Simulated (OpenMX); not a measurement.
**NdSb under changes of volume**

One of the cells (31.825 Å³/atom); the others are scaled copies at fixed shape and fractional positions:

```
Nd Sb
1.0
     0.00000    3.16900    3.16900
     3.16900    0.00000    3.16900
     3.16900    3.16900    0.00000
Nd Sb
1 1
Direct
  0.00000 0.00000 0.00000
  0.50000 0.50000 0.50000
```

```yaml
Program: OpenMX 3.8.5
Functional: LDA
Potentials_or_basis: OpenMX 2013 LDA set, Nd8.0-s3p2d2f1, Sb7.0-s3p2d2, fixed grid of 49 × 49 × 49 points
k_mesh: 7 × 7 × 7
Occupations: fermi-dirac, width 0.05 eV
Spin: collinear spin, ferromagnetic start
Starting_moments: "[3.0, 0.0] μB"
```

| volume (Å³/atom) | energy over the lowest point (meV/atom) | moment (μB per cell) |
| --- | --- | --- |
| 29.915 | 1.50 | 3.20 |
| 30.552 | 0.00 | 3.20 |
| 31.188 | 3.07 | 3.20 |
| 31.825 | 10.00 | 3.21 |
| 32.461 | 20.68 | 3.21 |
| 33.098 | 34.61 | 3.22 |
| 33.734 | ? | ? |

Question: What does the run at 33.734 Å³/atom give?

Answer: Energy over the lowest point 51.49 meV/atom; moment 3.22 μB per cell.

Worked out: A Birch-Murnaghan fit of order 3 (a polynomial in V^(-2/3)) to the other rows has its minimum at 30.43 Å³/atom with B0 = V·E''(V) = 55 GPa and B' = 3.9. It gives 51.49 meV/atom at 33.734 Å³/atom, against the run's 51.49. 

Energies are extrapolated to zero smearing.

Caveats: the basis has few d functions beyond the semicore shells, which can make volumes several per cent too large; the magnetic or orbital state may not be the lowest; the basis of atomic orbitals isn't converged, which shifts pressures, moduli and gaps; without U or exact exchange the f levels are misplaced, which can shift volumes.

Timing: 7 timed runs behind this (LDA single point; inputs of 2 atoms) took 7.9 to 8.6 min of wall time each (median 8.3 min), on one thread of Intel Xeon Platinum 8488C (Sapphire Rapids). Launch command: `openmx NdSb.dat -nt 1 > NdSb.std`. The hosts were shared with other jobs.
